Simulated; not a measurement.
**[GeMe3]- (C3H9Ge−): a spread of methods and bases**

Aim: run [GeMe3]- (C3H9Ge−) under a spread of inputs, and see what each costs and gives.

Method: the settings change from run to run; program: unnamed code, Gaussian basis.

## (1) The molecule

The structure was relaxed beforehand with B3LYP-D4/def2-SVPD.

13 atoms, charge -1, spin multiplicity 1.

Atoms are counted from 1 here; the program's logs count them from 0.

Bond lengths: Ge1–C2 2.068 Å, Ge1–C6 2.068 Å, Ge1–C10 2.068 Å, C2–H3 1.104 Å, C2–H4 1.107 Å, C2–H5 1.104 Å, C6–H7 1.107 Å, C6–H8 1.104 Å, C6–H9 1.104 Å, C10–H11 1.104 Å, C10–H12 1.104 Å, C10–H13 1.107 Å. Angles: C2–Ge1–C6 94.8°, C2–Ge1–C10 94.8°, C6–Ge1–C10 94.8°, Ge1–C2–H3 111.1°, Ge1–C2–H4 111.2°, Ge1–C2–H5 111.0°, H3–C2–H4 107.9°, H3–C2–H5 107.6°, H4–C2–H5 107.9°, Ge1–C6–H7 111.2°, Ge1–C6–H8 111.0°, Ge1–C6–H9 111.1°, H7–C6–H8 107.9°, H7–C6–H9 107.9°, H8–C6–H9 107.6°, Ge1–C10–H11 111.0°, Ge1–C10–H12 111.1°, Ge1–C10–H13 111.2° and more.

## (2) PBE0-DH/def2-mTZVPP

Options: density fitting with cc-pVTZ-jkfit, finite nuclei.

Input file in.yaml:

```yaml
crystal:
  periodic: [false, false, false]
  atoms:
    - {symbol: Ge, position_ang: [0.003658, 0.003168, 1.150658]}
    - {symbol: C, position_ang: [1.758232, -0.005949, 0.055443]}
    - {symbol: H, position_ang: [2.378031, 0.876667, 0.290284]}
    - {symbol: H, position_ang: [1.551896, 0.002729, -1.032602]}
    - {symbol: H, position_ang: [2.359292, -0.904441, 0.279033]}
    - {symbol: C, position_ang: [-0.873812, 1.525572, 0.059532]}
    - {symbol: H, position_ang: [-0.783607, 1.342260, -1.028934]}
    - {symbol: H, position_ang: [-0.397107, 2.496430, 0.280220]}
    - {symbol: H, position_ang: [-1.947051, 1.618849, 0.299942]}
    - {symbol: C, position_ang: [-0.883765, -1.519004, 0.067350]}
    - {symbol: H, position_ang: [-1.961647, -1.590066, 0.294625]}
    - {symbol: H, position_ang: [-0.427537, -2.495205, 0.306519]}
    - {symbol: H, position_ang: [-0.776573, -1.351001, -1.022050]}
basis:
  gaussian: {orbitals: def2-mTZVPP, fitting: {mean_field: cc-pVTZ-jkfit}, nuclear_model: gaussian}
total_charge: -1
hamiltonian: {xc: {name: PBE0-DH}}
scf: {omitted_lower_state_checks: [starts]}
output: {forces: true}
```

Run with:

```bash
$ dft run in.yaml --threads 2 --pin off --events-out ev --progress --plain --max-ram 4352MiB
```

Standard output, cut to the lines that bear on the results:

```text
Functional definition: PBE0-DH
  name "PBE0-DH"
  cite "Brémond & Adamo, J. Chem. Phys. 135, 024106 (2011) doi:10.1063/1.3604569"
  cite "Perdew, Burke & Ernzerhof, Phys. Rev. Lett. 77, 3865 (1996) doi:10.1103/PhysRevLett.77.3865"
[...]
714 factors; integrals over basis functions are off by at most 1.3e-1 eV
[...]
mean field -59760.01827330 eV, -2196.1401647487 hartree, gradient 6.5e-6 eV, S^2 0.000000; 0 other end points of the search recorded, 0 dependent functions left out
12 core orbitals not correlated: weight in the atoms' cores, before any rotation towards them, 1.000 or more for the frozen orbitals, at most 0.000 for the correlated occupied ones
reference -59760.01829226 eV, -2196.1401654454 hartree; 18, 18 occupied and 108, 108 virtual orbitals, 714 factors
second order -23.35287967 eV of doubles, -0.00000000 eV of singles
[...]
Total energy: -59762.93740222 eV, -2196.2474407577 hartree
Atom 0 at     0.003658     0.003168     1.150658 Å, force    -0.000720    -0.000777    -0.266004 eV/Å
Atom 1 at     1.758232    -0.005949     0.055443 Å, force     0.092919    -0.003934    -0.216512 eV/Å
Atom 2 at     2.378031     0.876667     0.290284 Å, force    -0.207106    -0.300884    -0.058609 eV/Å
Atom 3 at     1.551896     0.002729    -1.032602 Å, force     0.086703    -0.003149     0.418738 eV/Å
Atom 4 at     2.359292    -0.904441     0.279033 Å, force    -0.200695     0.308682    -0.053937 eV/Å
Atom 5 at    -0.873812     1.525572     0.059532 Å, force    -0.045010     0.081680    -0.216969 eV/Å
Atom 6 at    -0.783607     1.342260    -1.028934 Å, force    -0.038495     0.076950     0.418928 eV/Å
Atom 7 at    -0.397107     2.496430     0.280220 Å, force    -0.166105    -0.328383    -0.052976 eV/Å
Atom 8 at    -1.947051     1.618849     0.299942 Å, force     0.364154    -0.027830    -0.060207 eV/Å
Atom 9 at    -0.883765    -1.519004     0.067350 Å, force    -0.050314    -0.079957    -0.217060 eV/Å
Atom 10 at    -1.961647    -1.590066     0.294625 Å, force     0.367331     0.019547    -0.055009 eV/Å
Atom 11 at    -0.427537    -2.495205     0.306519 Å, force    -0.157688     0.329245    -0.059761 eV/Å
Atom 12 at    -0.776573    -1.351001    -1.022050 Å, force    -0.044973    -0.071190     0.419378 eV/Å
Dipole moment:    -0.000746    -0.000647    -0.247582 e Å
Checks for a lower state left out: starts
```

It took 7.5 s on 2 threads of Arm Neoverse V1, shared host.

Largest force 0.428 eV/Å.

## (3) PBE0-DH/def2-mTZVPP

Options: charge -2, multiplicity 2, coordinates scaled by 1.12, the search for lower states set to light.

Input file in.yaml:

```yaml
crystal:
  periodic: [false, false, false]
  atoms:
    - {symbol: Ge, position_ang: [0.004097, 0.003549, 1.288737]}
    - {symbol: C, position_ang: [1.969220, -0.006662, 0.062097]}
    - {symbol: H, position_ang: [2.663395, 0.981867, 0.325118]}
    - {symbol: H, position_ang: [1.738123, 0.003057, -1.156514]}
    - {symbol: H, position_ang: [2.642407, -1.012974, 0.312517]}
    - {symbol: C, position_ang: [-0.978670, 1.708641, 0.066676]}
    - {symbol: H, position_ang: [-0.877640, 1.503332, -1.152406]}
    - {symbol: H, position_ang: [-0.444760, 2.796001, 0.313847]}
    - {symbol: H, position_ang: [-2.180697, 1.813111, 0.335935]}
    - {symbol: C, position_ang: [-0.989817, -1.701285, 0.075431]}
    - {symbol: H, position_ang: [-2.197044, -1.780874, 0.329981]}
    - {symbol: H, position_ang: [-0.478841, -2.794630, 0.343301]}
    - {symbol: H, position_ang: [-0.869762, -1.513121, -1.144695]}
basis:
  gaussian: {orbitals: def2-mTZVPP}
total_charge: -2
magnetization: {spin_polarized: true, initial_magnetization: 1}
hamiltonian: {xc: {name: PBE0-DH}}
scf: {lower_state_search: light}
output: {forces: true}
```

Launched as before.

Standard output, cut to the lines that bear on the results:

```text
Functional definition: PBE0-DH
  name "PBE0-DH"
  cite "Brémond & Adamo, J. Chem. Phys. 135, 024106 (2011) doi:10.1063/1.3604569"
  cite "Perdew, Burke & Ernzerhof, Phys. Rev. Lett. 77, 3865 (1996) doi:10.1103/PhysRevLett.77.3865"
[...]
1299 factors; integrals over basis functions are off by at most 1.3e-3 eV
[...]
mean field -59749.70134410 eV, -2195.7610245937 hartree, gradient 2.7e-6 eV, S^2 0.757343; 4 other end points of the search recorded, 0 dependent functions left out
12 core orbitals not correlated: weight in the atoms' cores, before any rotation towards them, 1.000 or more for the frozen orbitals, at most 0.000 for the correlated occupied ones
reference -59749.70136481 eV, -2195.7610253548 hartree; 19, 18 occupied and 107, 108 virtual orbitals, 1299 factors
second order -24.41153775 eV of doubles, -0.00000000 eV of singles
[...]
Atom 3 at     1.738123     0.003057    -1.156514 Å, force     0.773323    -0.025346     3.116806 eV/Å
Atom 4 at     2.642407    -1.012974     0.312517 Å, force    -1.601968     2.621312    -0.789504 eV/Å
Atom 5 at    -0.978670     1.708641     0.066676 Å, force    -1.015464     1.298369    -1.695009 eV/Å
Atom 6 at    -0.877640     1.503332    -1.152406 Å, force    -0.469686     0.823546     2.625997 eV/Å
Atom 7 at    -0.444760     2.796001     0.313847 Å, force    -1.450006    -2.894715    -0.657465 eV/Å
Atom 8 at    -2.180697     1.813111     0.335935 Å, force     2.818411    -0.064932    -0.772712 eV/Å
Atom 9 at    -0.989817    -1.701285     0.075431 Å, force    -1.031864    -1.299555    -1.691780 eV/Å
Atom 10 at    -2.197044    -1.780874     0.329981 Å, force     2.825439     0.002407    -0.737058 eV/Å
Atom 11 at    -0.478841    -2.794630     0.343301 Å, force    -1.387028     2.909359    -0.713063 eV/Å
Atom 12 at    -0.869762    -1.513121    -1.144695 Å, force    -0.514419    -0.782050     2.633936 eV/Å
Dipole moment:     0.181811    -0.000776     0.094672 e Å
```

Wall time 43 s (2 threads of Arm Neoverse V1, shared host); peak memory 0.86 GiB.

Largest force 3.304 eV/Å, ⟨S²⟩ 0.757.

## (4) RPA/ANO-RCC-VTZP

This run has charge 0, multiplicity 2, atoms shaken by 0.08 Å, the search for lower states set to full.

Input file in.yaml:

```yaml
crystal:
  periodic: [false, false, false]
  atoms:
    - {symbol: Ge, position_ang: [-0.064102, 0.074455, 1.071617]}
    - {symbol: C, position_ang: [1.841346, -0.017874, 0.012478]}
    - {symbol: H, position_ang: [2.346814, 0.974593, 0.394102]}
    - {symbol: H, position_ang: [1.567535, 0.059281, -1.071468]}
    - {symbol: H, position_ang: [2.410452, -0.822006, 0.258549]}
    - {symbol: C, position_ang: [-0.814510, 1.458317, 0.051456]}
    - {symbol: H, position_ang: [-0.786546, 1.379351, -1.048160]}
    - {symbol: H, position_ang: [-0.195434, 2.304241, 0.291348]}
    - {symbol: H, position_ang: [-1.978310, 1.647458, 0.319807]}
    - {symbol: C, position_ang: [-0.763917, -1.467381, 0.089562]}
    - {symbol: H, position_ang: [-1.891786, -1.594823, 0.278802]}
    - {symbol: H, position_ang: [-0.539907, -2.580791, 0.397816]}
    - {symbol: H, position_ang: [-0.736333, -1.349457, -1.122837]}
basis:
  gaussian: {orbitals: ANO-RCC-VTZP}
magnetization: {spin_polarized: true, initial_magnetization: 1}
hamiltonian: {xc: {name: HF}}
correlation: {method: rpa}
scf: {lower_state_search: full}
```

Same command.

Standard output, cut to the lines that bear on the results:

```text
Functional definition: HF
  name "HF"
  cite "Fock, Z. Phys. 61, 126 (1930) doi:10.1007/BF01340294"
  parent pbe
[...]
1502 factors; integrals over basis functions are off by at most 1.2e-3 eV
[...]
mean field -60298.91280308 eV, -2215.9441734422 hartree, gradient 1.9e-6 eV, S^2 0.757835; 3 other end points of the search recorded, 0 dependent functions left out
12 core orbitals not correlated: weight in the atoms' cores, before any rotation towards them, 1.000 or more for the frozen orbitals, at most 0.000 for the correlated occupied ones
reference -60298.91280308 eV, -2215.9441734422 hartree; 18, 17 occupied and 229, 230 virtual orbitals, 1502 factors
Total energy: -60331.55922569 eV, -2217.1439073446 hartree
Relativity: scalar
```

Run time: 44 s. Hardware: 2 threads of Arm Neoverse V1, shared host; peak memory 0.94 GiB.

⟨S²⟩ 0.758.

## (5) B3LYP5/cc-pVTZ

Options: a grid of angular degree 47.

Input file in.yaml:

```yaml
crystal:
  periodic: [false, false, false]
  atoms:
    - {symbol: Ge, position_ang: [0.003658, 0.003168, 1.150658]}
    - {symbol: C, position_ang: [1.758232, -0.005949, 0.055443]}
    - {symbol: H, position_ang: [2.378031, 0.876667, 0.290284]}
    - {symbol: H, position_ang: [1.551896, 0.002729, -1.032602]}
    - {symbol: H, position_ang: [2.359292, -0.904441, 0.279033]}
    - {symbol: C, position_ang: [-0.873812, 1.525572, 0.059532]}
    - {symbol: H, position_ang: [-0.783607, 1.342260, -1.028934]}
    - {symbol: H, position_ang: [-0.397107, 2.496430, 0.280220]}
    - {symbol: H, position_ang: [-1.947051, 1.618849, 0.299942]}
    - {symbol: C, position_ang: [-0.883765, -1.519004, 0.067350]}
    - {symbol: H, position_ang: [-1.961647, -1.590066, 0.294625]}
    - {symbol: H, position_ang: [-0.427537, -2.495205, 0.306519]}
    - {symbol: H, position_ang: [-0.776573, -1.351001, -1.022050]}
basis:
  gaussian: {orbitals: cc-pVTZ, final_grid: {core_spheres: 20, valence_spheres: 16, degree: 47}}
total_charge: -1
hamiltonian: {xc: {name: B3LYP5}}
```

Same command.

Standard output, cut to the lines that bear on the results:

```text
Functional definition: B3LYP5
  name "B3LYP5"
  cite "Stephens, Devlin, Chabalowski & Frisch, J. Phys. Chem. 98, 11623 (1994) doi:10.1021/j100096a001"
  cite "Becke, Phys. Rev. A 38, 3098 (1988) doi:10.1103/PhysRevA.38.3098"
  cite "Lee, Yang & Parr, Phys. Rev. B 37, 785 (1988) doi:10.1103/PhysRevB.37.785"
  cite "Vosko, Wilk & Nusair, Can. J. Phys. 58, 1200 (1980) doi:10.1139/p80-159"
[...]
1446 factors; their error is unknown
[...]
mean field -59774.30662638 eV, -2196.6652520393 hartree, gradient 2.2e-5 eV, S^2 0.000000; 0 other end points of the search recorded, 0 dependent functions left out
reference -59774.30690627 eV, -2196.6652623250 hartree; 30, 30 occupied and 229, 229 virtual orbitals, 1446 factors
Total energy: -59774.30690627 eV, -2196.6652623250 hartree
```

It took 8.5 s on 2 threads of Arm Neoverse V1, shared host; peak memory 0.57 GiB.

## (6) r2SCAN/ANO-RCC-VTZP

Set apart from the defaults: atoms shaken by 0.08 Å, finite nuclei, a point charge of 2.00 e beside it, rVV10 dispersion.

Input file in.yaml:

```yaml
crystal:
  periodic: [false, false, false]
  atoms:
    - {symbol: Ge, position_ang: [-0.017372, -0.099239, 1.183486]}
    - {symbol: C, position_ang: [1.795504, -0.017079, -0.000176]}
    - {symbol: H, position_ang: [2.356249, 0.946559, 0.229266]}
    - {symbol: H, position_ang: [1.566402, -0.013737, -0.845598]}
    - {symbol: H, position_ang: [2.269321, -0.887607, 0.288065]}
    - {symbol: C, position_ang: [-0.883793, 1.366155, 0.100475]}
    - {symbol: H, position_ang: [-0.829243, 1.366154, -1.026895]}
    - {symbol: H, position_ang: [-0.527304, 2.492126, 0.271604]}
    - {symbol: H, position_ang: [-1.804846, 1.694421, 0.275531]}
    - {symbol: C, position_ang: [-0.873903, -1.344120, -0.040588]}
    - {symbol: H, position_ang: [-2.106390, -1.707822, 0.285887]}
    - {symbol: H, position_ang: [-0.446265, -2.532095, 0.302124]}
    - {symbol: H, position_ang: [-0.845634, -1.377663, -0.926006]}
basis:
  gaussian: {orbitals: ANO-RCC-VTZP, nuclear_model: gaussian, point_charges: [{charge: 2.00, position_ang: [5.799, 0.062, 0.020]}]}
total_charge: -1
hamiltonian: {xc: {name: r2SCAN}, dispersion: rvv10}
output: {forces: true}
```

Same command.

Standard output, cut to the lines that bear on the results:

```text
Functional definition: r2SCAN+rVV10
  name "r2SCAN+rVV10"
  cite "Furness, Kaplan, Ning, Perdew & Sun, J. Phys. Chem. Lett. 11, 8208 (2020) doi:10.1021/acs.jpclett.0c02405"
  cite "Furness, Kaplan, Ning, Perdew & Sun, J. Phys. Chem. Lett. 11, 9248 (2020) doi:10.1021/acs.jpclett.0c03077"
  cite "Vydrov & Van Voorhis, J. Chem. Phys. 133, 244103 (2010) doi:10.1063/1.3521275"
  cite "Sabatini, Gorni & de Gironcoli, Phys. Rev. B 87, 041108(R) (2013) doi:10.1103/PhysRevB.87.041108"
  cite "Ning et al., Phys. Rev. B 106, 075422 (2022) doi:10.1103/PhysRevB.106.075422"
  parent "r2scan"
[...]
1615 factors; their error is unknown
[...]
a density is far from that of the atoms, so the factors are made again for it
1576 factors; integrals over basis functions are off by at most 1.2e-3 eV
[...]
Atom 3 at     1.566402    -0.013737    -0.845598 Å, force    -4.396340    -0.036183   -13.169100 eV/Å
Atom 4 at     2.269321    -0.887607     0.288065 Å, force     2.163982    -1.431745     0.356392 eV/Å
Atom 5 at    -0.883793     1.366155     0.100475 Å, force     4.087047     3.294067    -0.791578 eV/Å
Atom 6 at    -0.829243     1.366154    -1.026895 Å, force     0.266515    -0.912156     0.898276 eV/Å
Atom 7 at    -0.527304     2.492126     0.271604 Å, force     0.704420    -2.111758     0.061578 eV/Å
Atom 8 at    -1.804846     1.694421     0.275531 Å, force    -4.722123     0.131200     1.017553 eV/Å
Atom 9 at    -0.873903    -1.344120    -0.040588 Å, force    -3.226146    -6.444743    15.287122 eV/Å
Atom 10 at    -2.106390    -1.707822     0.285887 Å, force     3.389084     1.610422    -0.920926 eV/Å
Atom 11 at    -0.446265    -2.532095     0.302124 Å, force    -0.668818     3.095916    -1.033536 eV/Å
Atom 12 at    -0.845634    -1.377663    -0.926006 Å, force     0.588781     0.361342   -12.674046 eV/Å
Dipole moment:    -3.628901    -0.172687     0.013100 e Å
```

Run time: 1.8 min. Hardware: 2 threads of Arm Neoverse V1, shared host; peak memory 0.95 GiB.

Largest force 16.901 eV/Å.

## (7) CAM-B3LYP/def2-TZVPP

Set apart from the defaults: atoms shaken by 0.15 Å, D4 dispersion, relativity set to scalar.

Input file in.yaml:

```yaml
crystal:
  periodic: [false, false, false]
  atoms:
    - {symbol: Ge, position_ang: [-0.044849, 0.111096, 1.136500]}
    - {symbol: C, position_ang: [1.618045, 0.316149, 0.512061]}
    - {symbol: H, position_ang: [2.679480, 0.887592, 0.405140]}
    - {symbol: H, position_ang: [1.500806, -0.121025, -0.961585]}
    - {symbol: H, position_ang: [2.602713, -0.854416, 0.154795]}
    - {symbol: C, position_ang: [-0.881045, 1.474742, 0.259846]}
    - {symbol: H, position_ang: [-0.940694, 1.334917, -1.012552]}
    - {symbol: H, position_ang: [-0.437433, 2.438705, 0.271270]}
    - {symbol: H, position_ang: [-1.977832, 1.601975, 0.216622]}
    - {symbol: C, position_ang: [-0.512184, -1.519860, 0.122736]}
    - {symbol: H, position_ang: [-1.970803, -1.858269, 0.205211]}
    - {symbol: H, position_ang: [-0.587655, -2.405948, 0.221026]}
    - {symbol: H, position_ang: [-0.771570, -1.354201, -1.232655]}
basis:
  gaussian: {orbitals: def2-TZVPP}
total_charge: -1
hamiltonian: {xc: {name: CAM-B3LYP}, dispersion: d4, pseudopotentials: {relativity: scalar}}
scf: {omitted_lower_state_checks: [starts]}
output: {forces: true}
```

The command is unchanged.

Standard output, cut to the lines that bear on the results:

```text
Functional definition: CAM-B3LYP
  name "CAM-B3LYP"
  cite "Yanai, Tew & Handy, Chem. Phys. Lett. 393, 51 (2004) doi:10.1016/j.cplett.2004.06.011"
  cite "Iikura, Tsuneda, Yanai & Hirao, J. Chem. Phys. 115, 3540 (2001) doi:10.1063/1.1383587"
  cite "Becke, Phys. Rev. A 38, 3098 (1988) doi:10.1103/PhysRevA.38.3098"
  cite "Lee, Yang & Parr, Phys. Rev. B 37, 785 (1988) doi:10.1103/PhysRevB.37.785"
  cite "Vosko, Wilk & Nusair, Can. J. Phys. 58, 1200 (1980) doi:10.1139/p80-159"
[...]
  # Exact exchange under (alpha + beta erf(omega r))/r, Becke's under what is left of 1/r.
[...]
1460 factors; their error is unknown
384 factors; integrals over basis functions are off by at most 1.3e-5 eV
[...]
mean field -60237.70505369 eV, -2213.6948301401 hartree, gradient 7.7e-5 eV, S^2 0.000000; 0 other end points of the search recorded, 0 dependent functions left out
[...]
Atom 4 at     2.602713    -0.854416     0.154795 Å, force    -2.799593     2.004422     1.910127 eV/Å
Atom 5 at    -0.881045     1.474742     0.259846 Å, force    -3.071630     1.233967    -6.522510 eV/Å
Atom 6 at    -0.940694     1.334917    -1.012552 Å, force     0.978012    -0.095383     2.527515 eV/Å
Atom 7 at    -0.437433     2.438705     0.271270 Å, force     0.502541     0.925111     0.611359 eV/Å
Atom 8 at    -1.977832     1.601975     0.216622 Å, force     0.263861    -0.074400     1.395677 eV/Å
Atom 9 at    -0.512184    -1.519860     0.122736 Å, force    -5.814122    10.791964    -5.689304 eV/Å
Atom 10 at    -1.970803    -1.858269     0.205211 Å, force     2.738234     1.866166     0.223528 eV/Å
Atom 11 at    -0.587655    -2.405948     0.221026 Å, force     1.430787   -11.897897     1.741639 eV/Å
Atom 12 at    -0.771570    -1.354201    -1.232655 Å, force     1.425209    -0.289474     3.468738 eV/Å
Dipole moment:    -0.014629     0.227416    -0.009924 e Å
Checks for a lower state left out: starts
```

It took 12 s on 2 threads of Arm Neoverse V1, shared host; peak memory 0.94 GiB.

Largest force 13.514 eV/Å.

## (8) HF/x2c-TZVPPall

This run has charge 0, multiplicity 2, atoms shaken by 0.03 Å, a point charge of 0.50 e beside it.

Input file in.yaml:

```yaml
crystal:
  periodic: [false, false, false]
  atoms:
    - {symbol: Ge, position_ang: [-0.006630, -0.017964, 1.124509]}
    - {symbol: C, position_ang: [1.705751, -0.004333, 0.015569]}
    - {symbol: H, position_ang: [2.353670, 0.917317, 0.314695]}
    - {symbol: H, position_ang: [1.559996, 0.044767, -1.038811]}
    - {symbol: H, position_ang: [2.343739, -0.852104, 0.249659]}
    - {symbol: C, position_ang: [-0.867822, 1.527459, -0.004084]}
    - {symbol: H, position_ang: [-0.777948, 1.383172, -1.002368]}
    - {symbol: H, position_ang: [-0.367354, 2.528730, 0.324919]}
    - {symbol: H, position_ang: [-1.922792, 1.637513, 0.288400]}
    - {symbol: C, position_ang: [-0.890780, -1.558378, 0.082289]}
    - {symbol: H, position_ang: [-2.003037, -1.571929, 0.268185]}
    - {symbol: H, position_ang: [-0.394691, -2.507045, 0.301396]}
    - {symbol: H, position_ang: [-0.776306, -1.326904, -0.975304]}
basis:
  gaussian: {orbitals: x2c-TZVPPall, point_charges: [{charge: 0.50, position_ang: [6.249, 0.321, 0.182]}]}
magnetization: {spin_polarized: true, initial_magnetization: 1}
hamiltonian: {xc: {name: HF}}
output: {forces: true}
```

Same command.

Standard output, cut to the lines that bear on the results:

```text
Functional definition: HF
  name "HF"
  cite "Fock, Z. Phys. 61, 126 (1930) doi:10.1007/BF01340294"
  parent pbe
[...]
1711 factors; their error is unknown
[...]
mean field -60299.70168406 eV, -2215.9731642835 hartree, gradient 2.4e-5 eV, S^2 0.756826; 0 other end points of the search recorded, 0 dependent functions left out
[...]
reference -60299.70168406 eV, -2215.9731642835 hartree; 30, 29 occupied and 237, 238 virtual orbitals, 1711 factors
Total energy: -60299.70168406 eV, -2215.9731642835 hartree
Relativity: scalar
Atom 0 at    -0.006630    -0.017964     1.124509 Å, force    -0.475845     0.306711    -4.694141 eV/Å
Atom 1 at     1.705751    -0.004333     0.015569 Å, force     2.302684     1.606468     2.700615 eV/Å
Atom 2 at     2.353670     0.917317     0.314695 Å, force    -1.254247    -1.529394    -0.633299 eV/Å
Atom 3 at     1.559996     0.044767    -1.038811 Å, force    -0.601802    -0.016140    -0.462578 eV/Å
Atom 4 at     2.343739    -0.852104     0.249659 Å, force    -0.108058    -0.145184    -0.151606 eV/Å
Atom 5 at    -0.867822     1.527459    -0.004084 Å, force    -0.004196     2.401801     5.927313 eV/Å
Atom 6 at    -0.777948     1.383172    -1.002368 Å, force     0.509154    -0.724823    -2.782324 eV/Å
Atom 7 at    -0.367354     2.528730     0.324919 Å, force    -0.897887    -1.915312    -0.930874 eV/Å
Atom 8 at    -1.922792     1.637513     0.288400 Å, force     0.482159    -0.079531    -0.391489 eV/Å
Atom 9 at    -0.890780    -1.558378     0.082289 Å, force    -1.132465     0.136424     1.194276 eV/Å
Atom 10 at    -2.003037    -1.571929     0.268185 Å, force     1.480081    -0.410101     0.002719 eV/Å
Atom 11 at    -0.394691    -2.507045     0.301396 Å, force    -0.576222     0.191596    -0.073670 eV/Å
Atom 12 at    -0.776306    -1.326904    -0.975304 Å, force     0.307628     0.177613     0.302269 eV/Å
Dipole moment:    -0.169980    -0.056601     0.132701 e Å
```

Run time: 13 s. Hardware: 2 threads of Arm Neoverse V1, shared host; peak memory 0.98 GiB.

Largest force 6.395 eV/Å, dipole 1.07 D, ⟨S²⟩ 0.757.

[end of part 1 of 2]
